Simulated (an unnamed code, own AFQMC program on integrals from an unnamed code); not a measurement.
**ZrCH₃SeCl₂ (quartet): AFQMC on the coupled-cluster ladder as a fragment species, def2-SVP**

Aim: compute ZrCH₃SeCl₂ (quartet) with auxiliary-field quantum Monte Carlo on the same integrals as coupled cluster, and set the energies side by side.

Program: unnamed code, Gaussian basis, and an in-house AFQMC program on its integrals; all values are calculated. Level of theory: def2-SVP, frozen cores. These are calculated values, not measurements.

The runs, in order: PBE (unrestricted); CCSD(T) on UHF; r2SCAN (unrestricted); PBE0 (unrestricted); B3LYP (unrestricted); CCSD(T) on UHF; wB97M-V (unrestricted); B2PLYP (unrestricted); CCSD(T) on UHF; Phaseless AFQMC, CISD trial on UHF.

2 further runs of the same task are left out: 2 that didn't finish.

## 1. What is computed

The geometry is a PBE0/def2-SVP stationary point (not a proven minimum). No spin-orbit coupling is included. Elements past krypton take def2 core potentials. The filled d shell of Se may be among the frozen orbitals whatever the setting's name suggests; the logs give the count.

8 atoms, charge 0, spin multiplicity 4.

Atoms are counted from 1 here; the program's logs count them from 0.

Bond lengths: Zr1–Cl2 2.374 Å, Zr1–Cl3 2.374 Å, Zr1–Se4 2.753 Å, Se4–C5 1.951 Å, C5–H6 1.101 Å, C5–H7 1.100 Å, C5–H8 1.097 Å. Angles: Cl2–Zr1–Cl3 143.3°, Cl2–Zr1–Se4 108.4°, Cl3–Zr1–Se4 108.2°, Zr1–Se4–C5 108.3°, Se4–C5–H6 107.7°, Se4–C5–H7 108.1°, Se4–C5–H8 110.2°, H6–C5–H7 108.2°, H6–C5–H8 111.1°, H7–C5–H8 111.4°.

## 2. PBE (unrestricted)

Contents of in.yaml:

```yaml
crystal:
  periodic: [false, false, false]
  atoms:
    - {symbol: Zr, position_ang: [-1.281356, 0.240478, -0.904690]}
    - {symbol: Cl, position_ang: [-2.532073, -0.727283, 0.865465]}
    - {symbol: Cl, position_ang: [-1.410487, 0.918637, -3.175746]}
    - {symbol: Se, position_ang: [1.209311, 0.914908, 0.055897]}
    - {symbol: C, position_ang: [1.122693, 2.730546, 0.763733]}
    - {symbol: H, position_ang: [0.831855, 3.397815, -0.062169]}
    - {symbol: H, position_ang: [0.330188, 2.762890, 1.526396]}
    - {symbol: H, position_ang: [2.094099, 3.021129, 1.183094]}
basis:
  gaussian: {orbitals: def2-SVP}
magnetization: {spin_polarized: true, initial_magnetization: 3}
hamiltonian: {xc: {name: PBE}}
output: {orbitals: {seedname: orbitals}}
```

Started as:

```bash
$ dft run in.yaml --threads 2 --pin off --events-out ev --progress --plain --max-ram 11520MiB --backend cpu
```

What it wrote:

```text
Functional definition: PBE
  name "PBE"
  cite "Perdew, Burke & Ernzerhof, Phys. Rev. Lett. 77, 3865 (1996) doi:10.1103/PhysRevLett.77.3865"
  parent pbe
  parameter kappa = 0.804
  parameter beta = 0.06672455060314922
  exchange = pbe_x(kappa = kappa, mu = beta*pi^2/3)
  correlation = pbe_c(beta = beta)
1346 factors; their error is unknown
mean field evaluation 1: about -92718.3045 eV, gradient 3.8e1 eV
mean field evaluation 2: about -92694.5063 eV, gradient 6.7e1 eV
mean field evaluation 4: about -92725.6153 eV, gradient 4.0e0 eV
mean field evaluation 8: about -92725.6965 eV, gradient 2.3e-1 eV
mean field evaluation 16: about -92725.5618 eV, gradient 1.0e-3 eV
mean field evaluation 32: about -92723.8858 eV, gradient 4.5e0 eV
mean field evaluation 64: about -92724.8396 eV, gradient 1.5e-1 eV
mean field -92725.56179855 eV, -3407.6015444534 hartree, gradient 1.2e-5 eV, S^2 3.755224; 6 other end points of the search recorded, 0 dependent functions left out
reference -92725.56187115 eV, -3407.6015471216 hartree; 46, 43 occupied and 82, 85 virtual orbitals, 1346 factors
Total energy: -92725.56187115 eV, -3407.6015471216 hartree
```

It took 9 s on 2 threads of AMD EPYC 7R13 (Zen 3), shared host; peak memory 7.2 GiB.

From the report: ⟨S²⟩ of the determinant 3.755 (pure quartet: 3.75).

## 3. CCSD(T) on UHF

Changes to in.yaml since step 2:

```diff
@@ -14,3 +14,2 @@
 magnetization: {spin_polarized: true, initial_magnetization: 3}
-hamiltonian: {xc: {name: PBE}}
-output: {orbitals: {seedname: orbitals}}
+correlation: {method: ccsd_t, electrons: outside_noble_gas, hamiltonian_folder: ham}
```

Started as:

```bash
$ dft run in.yaml --threads 2 --pin off --events-out ev --progress --plain --max-ram 34560MiB --backend cuda --devices 0, --max-vram 37GiB
```

What it wrote, cut to the lines that bear on the results:

```text
Functional definition: HF
  name "HF"
  cite "Fock, Z. Phys. 61, 126 (1930) doi:10.1007/BF01340294"
  parent pbe
[...]
1256 factors; integrals over basis functions are off by at most 1.1e-3 eV
[...]
mean field -92641.30194018 eV, -3404.5050517718 hartree, gradient 2.3e-6 eV, S^2 3.766136; 15 other end points of the search recorded, 0 dependent functions left out
determinant -92641.30194018 eV, -3404.5050517718 hartree, with singles and doubles -92658.32903424 eV, -3405.1307859372 hartree
determinant -92640.63308549 eV, -3404.4804718152 hartree, with singles and doubles -92657.64696448 eV, -3405.1057203359 hartree
determinant -92640.29463119 eV, -3404.4680338493 hartree, with singles and doubles -92657.14626238 eV, -3405.0873198731 hartree
determinant -92640.15142699 eV, -3404.4627711919 hartree, with singles and doubles -92657.03709290 eV, -3405.0833079685 hartree
determinant -92640.11233252 eV, -3404.4613344966 hartree, with singles and doubles -92656.97589607 eV, -3405.0810590265 hartree
determinant -92639.79015610 eV, -3404.4494947317 hartree, with singles and doubles -92656.69311758 eV, -3405.0706671087 hartree
29 core orbitals not correlated: weight in the atoms' cores, before any rotation towards them, 0.987 or more for the frozen orbitals, at most 0.010 for the correlated occupied ones
reference -92641.30194018 eV, -3404.5050517718 hartree; 17, 14 occupied and 82, 85 virtual orbitals, 1256 factors
second order -15.42634744 eV of doubles, -0.00000000 eV of singles
cycle   1  -17.02836216 eV  change   -1.3e-3 eV  update   2.5e-3
[...]
cycle   9  -17.02990942 eV  change   -2.1e-5 eV  update   1.6e-5
perturbative correction -0.48913452 eV, -0.0179753622 hartree
Total energy: -92658.82098412 eV, -3405.1488647619 hartree
```

Wall time 22 s (1 × NVIDIA H100 80GB HBM3 with 2 threads of AMD EPYC 7R13 (Zen 3), shared host); peak host memory 7.2 GiB.

From the report: ⟨S²⟩ of the determinant 3.766 (pure quartet: 3.75); correlation -17.5190 eV; T1 0.020; largest double amplitude 0.03.

This run also writes the integrals to the folder ham.

## 4. r2SCAN (unrestricted)

Changes to in.yaml since step 3:

```diff
@@ -14,2 +14,2 @@
 magnetization: {spin_polarized: true, initial_magnetization: 3}
-correlation: {method: ccsd_t, electrons: outside_noble_gas, hamiltonian_folder: ham}
+hamiltonian: {xc: {name: r2SCAN}}
```

Started as:

```bash
$ dft run in.yaml --threads 2 --pin off --events-out ev --progress --plain --max-ram 11520MiB --backend cpu
```

What it wrote, cut to the lines that bear on the results:

```text
Functional definition: r2SCAN
  name "r2SCAN"
  cite "Furness, Kaplan, Ning, Perdew & Sun, J. Phys. Chem. Lett. 11, 8208 (2020) doi:10.1021/acs.jpclett.0c02405"
  cite "Furness, Kaplan, Ning, Perdew & Sun, J. Phys. Chem. Lett. 11, 9248 (2020) doi:10.1021/acs.jpclett.0c03077"
  parent r2scan
[...]
1346 factors; their error is unknown
[...]
mean field -92745.31723262 eV, -3408.3275432650 hartree, gradient 2.7e-5 eV, S^2 3.758280; 8 other end points of the search recorded, 0 dependent functions left out
reference -92745.31727459 eV, -3408.3275448073 hartree; 46, 43 occupied and 82, 85 virtual orbitals, 1346 factors
Total energy: -92745.31727459 eV, -3408.3275448073 hartree
```

It took 20 s on 2 threads of AMD EPYC 7R13 (Zen 3), shared host; peak memory 7.2 GiB.

From the report: ⟨S²⟩ of the determinant 3.758 (pure quartet: 3.75).

## 5. PBE0 (unrestricted)

Changes to in.yaml since step 4:

```diff
@@ -14,2 +14,3 @@
 magnetization: {spin_polarized: true, initial_magnetization: 3}
-hamiltonian: {xc: {name: r2SCAN}}
+hamiltonian: {xc: {name: PBE0}}
+output: {orbitals: {seedname: orbitals}}
```

Launched as before.

What it wrote, cut to the lines that bear on the results:

```text
Functional definition: PBE0
  name "PBE0"
  cite "Adamo & Barone, J. Chem. Phys. 110, 6158 (1999) doi:10.1063/1.478522"
  cite "Perdew, Burke & Ernzerhof, Phys. Rev. Lett. 77, 3865 (1996) doi:10.1103/PhysRevLett.77.3865"
  parent pbe
[...]
1256 factors; integrals over basis functions are off by at most 1.1e-3 eV
[...]
mean field -92729.32978649 eV, -3407.7400154563 hartree, gradient 3.1e-5 eV, S^2 3.756651; 6 other end points of the search recorded, 0 dependent functions left out
reference -92729.32984161 eV, -3407.7400174818 hartree; 46, 43 occupied and 82, 85 virtual orbitals, 1256 factors
Total energy: -92729.32984161 eV, -3407.7400174818 hartree
```

Wall time 11 s (2 threads of AMD EPYC 7R13 (Zen 3), shared host); peak memory 7.2 GiB.

From the report: ⟨S²⟩ of the determinant 3.757 (pure quartet: 3.75).

## 6. B3LYP (unrestricted)

Changes to in.yaml since step 5:

```diff
@@ -14,3 +14,2 @@
 magnetization: {spin_polarized: true, initial_magnetization: 3}
-hamiltonian: {xc: {name: PBE0}}
-output: {orbitals: {seedname: orbitals}}
+hamiltonian: {xc: {name: B3LYP}}
```

Launched as before.

What it wrote, cut to the lines that bear on the results:

```text
Functional definition: B3LYP
  name "B3LYP"
  cite "Stephens, Devlin, Chabalowski & Frisch, J. Phys. Chem. 98, 11623 (1994) doi:10.1021/j100096a001"
  cite "Becke, Phys. Rev. A 38, 3098 (1988) doi:10.1103/PhysRevA.38.3098"
  cite "Lee, Yang & Parr, Phys. Rev. B 37, 785 (1988) doi:10.1103/PhysRevB.37.785"
  cite "Vosko, Wilk & Nusair, Can. J. Phys. 58, 1200 (1980) doi:10.1139/p80-159"
[...]
1256 factors; integrals over basis functions are off by at most 1.1e-3 eV
[...]
mean field -92749.00594538 eV, -3408.4631009584 hartree, gradient 3.3e-5 eV, S^2 3.754189; 6 other end points of the search recorded, 0 dependent functions left out
reference -92749.00626857 eV, -3408.4631128356 hartree; 46, 43 occupied and 82, 85 virtual orbitals, 1256 factors
Total energy: -92749.00626857 eV, -3408.4631128356 hartree
```

It took 9 s on 2 threads of AMD EPYC 7R13 (Zen 3), shared host; peak memory 7.2 GiB.

From the report: ⟨S²⟩ of the determinant 3.754 (pure quartet: 3.75).

## 7. CCSD(T) on UHF

Changes to in.yaml since step 6:

```diff
@@ -12,4 +12,4 @@
 basis:
-  gaussian: {orbitals: def2-SVP}
+  gaussian: {orbitals: def2-TZVPP}
 magnetization: {spin_polarized: true, initial_magnetization: 3}
-hamiltonian: {xc: {name: B3LYP}}
+correlation: {method: ccsd_t, electrons: outside_noble_gas}
```

Started as:

```bash
$ dft run in.yaml --threads 2 --pin off --events-out ev --progress --plain --max-ram 34560MiB --backend cuda --devices 0, --max-vram 37GiB
```

What it wrote, cut to the lines that bear on the results:

```text
Functional definition: HF
  name "HF"
  cite "Fock, Z. Phys. 61, 126 (1930) doi:10.1007/BF01340294"
  parent pbe
[...]
1631 factors; integrals over basis functions are off by at most 9.4e-4 eV
[...]
mean field -92659.46308697 eV, -3405.1724616063 hartree, gradient 2.4e-6 eV, S^2 3.769261; 14 other end points of the search recorded, 0 dependent functions left out
determinant -92659.46308697 eV, -3405.1724616063 hartree, with singles and doubles -92682.11143772 eV, -3406.0047731447 hartree
determinant -92658.85779637 eV, -3405.1502175871 hartree, with singles and doubles -92681.47692160 eV, -3405.9814551074 hartree
determinant -92658.51869819 eV, -3405.1377559586 hartree, with singles and doubles -92681.06145351 eV, -3405.9661869366 hartree
determinant -92658.10522058 eV, -3405.1225609370 hartree, with singles and doubles -92680.66842242 eV, -3405.9517433107 hartree
29 core orbitals not correlated: weight in the atoms' cores, before any rotation towards them, 0.987 or more for the frozen orbitals, at most 0.010 for the correlated occupied ones
reference -92659.46308697 eV, -3405.1724616063 hartree; 17, 14 occupied and 215, 218 virtual orbitals, 1631 factors
second order -20.75502064 eV of doubles, -0.00000000 eV of singles
cycle   1  -22.45282264 eV  change    -1.1e0 eV  update   3.4e-2
[...]
cycle  11  -22.51548196 eV  change   -3.0e-5 eV  update   3.7e-5
perturbative correction -1.01328245 eV, -0.0372374430 hartree
Total energy: -92682.99185137 eV, -3406.0371277498 hartree
```

Run time: 44 s. Hardware: 1 × NVIDIA H100 80GB HBM3 with 2 threads of AMD EPYC 7R13 (Zen 3), shared host; peak host memory 7.2 GiB.

From the report: ⟨S²⟩ of the determinant 3.769 (pure quartet: 3.75); correlation -23.5288 eV; T1 0.019; largest double amplitude 0.03.

## 8. wB97M-V (unrestricted)

Changes to in.yaml since step 7:

```diff
@@ -12,4 +12,5 @@
 basis:
-  gaussian: {orbitals: def2-TZVPP}
+  gaussian: {orbitals: def2-SVP}
 magnetization: {spin_polarized: true, initial_magnetization: 3}
-correlation: {method: ccsd_t, electrons: outside_noble_gas}
+hamiltonian: {xc: {name: wB97M-V}}
+output: {orbitals: {seedname: orbitals}}
```

Started as:

```bash
$ dft run in.yaml --threads 2 --pin off --events-out ev --progress --plain --max-ram 11520MiB --backend cpu
```

What it wrote, cut to the lines that bear on the results:

```text
Functional definition: wB97M-V
  name "wB97M-V"
  cite "Mardirossian & Head-Gordon, J. Chem. Phys. 144, 214110 (2016) doi:10.1063/1.4952647"
  cite "Becke, J. Chem. Phys. 107, 8554 (1997) doi:10.1063/1.475007"
  cite "Vydrov & Van Voorhis, J. Chem. Phys. 133, 244103 (2010) doi:10.1063/1.3521275"
  # Of w^i u^j: cxij and so on, Table III.
[...]
  gx(w, u) = 1 - cx + cx01*u + cx10*w
  gss(w, u) = css00 + css04*u^4 + css10*w + css20*w^2 + css43*w^4*u^3
  gos(w, u) = cos00 + cos10*w + (cos20 + cos21*u)*w^2 + (cos60 + cos61*u)*w^6
[...]
      + integral(e_c_pw_mod_opposite_spin*gos(b97_w_opposite, b97_u_opposite)) + vv10(b, c)
1256 factors; integrals over basis functions are off by at most 1.1e-3 eV
292 factors; integrals over basis functions are off by at most 1.3e-5 eV
[...]
mean field -92739.05104849 eV, -3408.0972652454 hartree, gradient 3.3e-5 eV, S^2 3.754166; 6 other end points of the search recorded, 0 dependent functions left out
reference -92739.05112927 eV, -3408.0972682139 hartree; 46, 43 occupied and 82, 85 virtual orbitals, 1256 factors
Total energy: -92739.05112927 eV, -3408.0972682139 hartree
```

Run time: 42 s. Hardware: 2 threads of AMD EPYC 7R13 (Zen 3), shared host; peak memory 7.2 GiB.

From the report: ⟨S²⟩ of the determinant 3.754 (pure quartet: 3.75).

## 9. B2PLYP (unrestricted)

Changes to in.yaml since step 8:

```diff
@@ -14,3 +14,3 @@
 magnetization: {spin_polarized: true, initial_magnetization: 3}
-hamiltonian: {xc: {name: wB97M-V}}
-output: {orbitals: {seedname: orbitals}}
+hamiltonian: {xc: {name: B2PLYP}}
+correlation: {electrons: outside_noble_gas}
```

The command is unchanged.

What it wrote, cut to the lines that bear on the results:

```text
Functional definition: B2PLYP
  name "B2PLYP"
  cite "Grimme, J. Chem. Phys. 124, 034108 (2006) doi:10.1063/1.2148954"
  cite "Becke, Phys. Rev. A 38, 3098 (1988) doi:10.1103/PhysRevA.38.3098"
  cite "Lee, Yang & Parr, Phys. Rev. B 37, 785 (1988) doi:10.1103/PhysRevB.37.785"
[...]
1256 factors; integrals over basis functions are off by at most 1.1e-3 eV
[...]
mean field -92716.15570719 eV, -3407.2558769717 hartree, gradient 5.7e-6 eV, S^2 3.757487; 6 other end points of the search recorded, 0 dependent functions left out
29 core orbitals not correlated: weight in the atoms' cores, before any rotation towards them, 0.991 or more for the frozen orbitals, at most 0.007 for the correlated occupied ones
reference -92716.15591128 eV, -3407.2558844720 hartree; 17, 14 occupied and 82, 85 virtual orbitals, 1256 factors
second order -19.34903068 eV of doubles, -0.00000000 eV of singles
Total energy: -92721.38014957 eV, -3407.4478716878 hartree
```

Run time: 16 s. Hardware: 2 threads of AMD EPYC 7R13 (Zen 3), shared host; peak memory 7.2 GiB.

From the report: ⟨S²⟩ of the determinant 3.757 (pure quartet: 3.75).

## 10. CCSD(T) on UHF

Changes to in.yaml since step 9:

```diff
@@ -12,5 +12,4 @@
 basis:
-  gaussian: {orbitals: def2-SVP}
+  gaussian: {orbitals: "def2-QZVPP.json"}
 magnetization: {spin_polarized: true, initial_magnetization: 3}
-hamiltonian: {xc: {name: B2PLYP}}
-correlation: {electrons: outside_noble_gas}
+correlation: {method: ccsd_t, electrons: outside_noble_gas}
```

Started as:

```bash
$ dft run in.yaml --threads 2 --pin off --events-out ev --progress --plain --max-ram 34560MiB --backend cuda --devices 0, --max-vram 37GiB
```

What it wrote, cut to the lines that bear on the results:

```text
Functional definition: HF
  name "HF"
  cite "Fock, Z. Phys. 61, 126 (1930) doi:10.1007/BF01340294"
  parent pbe
[...]
2782 factors; integrals over basis functions are off by at most 6.0e-4 eV
[...]
mean field -92661.54911956 eV, -3405.2491218900 hartree, gradient 4.4e-6 eV, S^2 3.769821; 13 other end points of the search recorded, 0 dependent functions left out
determinant -92661.54911956 eV, -3405.2491218900 hartree, with singles and doubles -92686.05743703 eV, -3406.1497859445 hartree
determinant -92660.95011133 eV, -3405.2271087437 hartree, with singles and doubles -92685.42742152 eV, -3406.1266333018 hartree
determinant -92660.48559149 eV, -3405.2100379544 hartree, with singles and doubles -92684.91256032 eV, -3406.1077125017 hartree
determinant -92660.17950200 eV, -3405.1987893731 hartree, with singles and doubles -92684.70606831 eV, -3406.1001240602 hartree
determinant -92659.75519983 eV, -3405.1831965560 hartree, with singles and doubles -92684.16011257 eV, -3406.0800605569 hartree
determinant -92658.87851625 eV, -3405.1509790286 hartree, with singles and doubles -92683.50797005 eV, -3406.0560947614 hartree
29 core orbitals not correlated: weight in the atoms' cores, before any rotation towards them, 0.987 or more for the frozen orbitals, at most 0.010 for the correlated occupied ones
reference -92661.54911956 eV, -3405.2491218900 hartree; 17, 14 occupied and 411, 414 virtual orbitals, 2782 factors
second order -22.59131116 eV of doubles, -0.00000000 eV of singles
cycle   1  -24.08879792 eV  change    -2.2e0 eV  update   3.6e-2
[...]
cycle  12  -24.17309988 eV  change    6.4e-6 eV  update   2.3e-5
perturbative correction -1.17235453 eV, -0.0430832343 hartree
Total energy: -92686.89457397 eV, -3406.1805501598 hartree
```

It took 2.5 min on 1 × NVIDIA H100 80GB HBM3 with 2 threads of AMD EPYC 7R13 (Zen 3), shared host; peak host memory 7.2 GiB.

From the report: ⟨S²⟩ of the determinant 3.770 (pure quartet: 3.75); correlation -25.3455 eV; T1 0.019; largest double amplitude 0.03.

## 11. Phaseless AFQMC, CISD trial on UHF

It reads the integrals that the CCSD(T) run on this determinant wrote.

Started as:

```bash
$ afqmc ham --method phaseless --trial cisd --walkers 1000 --populations 20 --least-time 60 --time-step 0.005 --steps-per-block 50 --equilibration-blocks 40 --max-blocks 4000 --target-error 0.00034 --factor-cut 1e-05 --start spin_pure --seed 714 --release-times 0.24,0.48,0.8,1.2 --release-step 0.04 --release-every 5 --taylor-order 6
```

What it wrote:

```text
orbitals 99  electrons 17 14  factors 866 of 1256
reference energy -3404.50505177 Eh
CCSD correlation -0.62583818 Eh in 17 cycles, weight of the determinant in the CISD state 0.7609
energy of the start -3405.129948 Eh
 block  time / (1/Eh)  mean weight  energy / Eh
     1     0.250  1.0004  -3405.101536
     2     0.500  0.9999  -3405.110250
     3     0.750  1.0003  -3405.120453
     4     1.000  1.0003  -3405.129981
     5     1.250  1.0002  -3405.137676
     6     1.500  0.9995  -3405.145798
     7     1.750  0.9999  -3405.143708
     8     2.000  0.9997  -3405.142631
     9     2.250  0.9991  -3405.144725
    10     2.500  1.0002  -3405.146736
    13     3.250  0.9999  -3405.143468
    19     4.750  1.0008  -3405.150496
    25     6.250  1.0001  -3405.150323
    31     7.750  1.0000  -3405.151644
    37     9.250  0.9991  -3405.151241
    43    10.750  0.9994  -3405.147999
    49    12.250  1.0008  -3405.151688
    55    13.750  1.0006  -3405.151614
    61    15.250  1.0007  -3405.151470
    67    16.750  0.9996  -3405.149450
    73    18.250  1.0005  -3405.155883
    79    19.750  1.0004  -3405.155142
    85    21.250  1.0000  -3405.148942
    91    22.750  0.9999  -3405.150781
    97    24.250  1.0001  -3405.155118
   103    25.750  0.9993  -3405.149454
   109    27.250  1.0004  -3405.155469
   115    28.750  1.0003  -3405.150255
   121    30.250  1.0000  -3405.154756
   127    31.750  0.9996  -3405.152381
   133    33.250  1.0011  -3405.153535
   139    34.750  1.0007  -3405.146623
   145    36.250  1.0002  -3405.151304
   151    37.750  1.0012  -3405.150906
   157    39.250  1.0003  -3405.146489
   163    40.750  0.9999  -3405.148203
   169    42.250  1.0007  -3405.153275
   175    43.750  0.9995  -3405.148396
   181    45.250  0.9994  -3405.152632
   187    46.750  1.0009  -3405.151100
   193    48.250  0.9995  -3405.149747
   199    49.750  1.0005  -3405.150223
   205    51.250  0.9988  -3405.153365
   211    52.750  0.9992  -3405.148206
   217    54.250  0.9998  -3405.153470
   223    55.750  0.9996  -3405.148666
   229    57.250  1.0004  -3405.157035
   235    58.750  1.0009  -3405.148228
   241    60.250  0.9996  -3405.154690
error from the spread of 20 populations
released: time / (1/Eh)  energy / Eh  error  mean overlap
  0.24  -3405.152137  0.000651  0.9940
  0.48  -3405.171561  0.019081  0.9898
  0.80  -3405.152374  0.000643  0.9882
  1.20  -3405.152383  0.000740  0.9872
energy -3405.151562 +/- 0.000436 Eh
```

Energy -92658.8944 ± 0.0119 eV. Caveats: constraint bias not in the error.

## 12. AFQMC on the ladder

On the UHF determinant, counted from CCSD(T) (a yardstick, not exact):

```
                                                level  energy (eV)  from CCSD(T) (meV)  statistical error (meV)
                                                   HF  -92641.3019            +17519.0                                  
                                                  MP2  -92656.7283             +2092.7                                  
                                                 CCSD  -92658.3318              +489.1                                  
                                              CCSD(T)  -92658.8210                 0.0                                  
Phaseless AFQMC, CISD trial, step 0.005, 1000 walkers  -92658.8944               -73.4                     11.9
```

The functionals' totals stand on their own zeros and serve differences with other points: PBE -92725.562 eV; r2SCAN -92745.317 eV; PBE0 -92729.330 eV; B3LYP -92749.006 eV; wB97M-V -92739.051 eV; B2PLYP -92721.380 eV.

## 13. Outcome

| quantity | value |
| --- | --- |
| Phaseless AFQMC, CISD trial on UHF from CCSD(T) | -73.4 ± 11.9 meV |

In words: On UHF the phaseless walk with the CISD trial lies -73.4 meV from CCSD(T), 6 times its error bar. Error bars are statistical and leave out the constraint, the time step and what remains of the start. Zr carries a core potential, and spin-orbit coupling is left out.
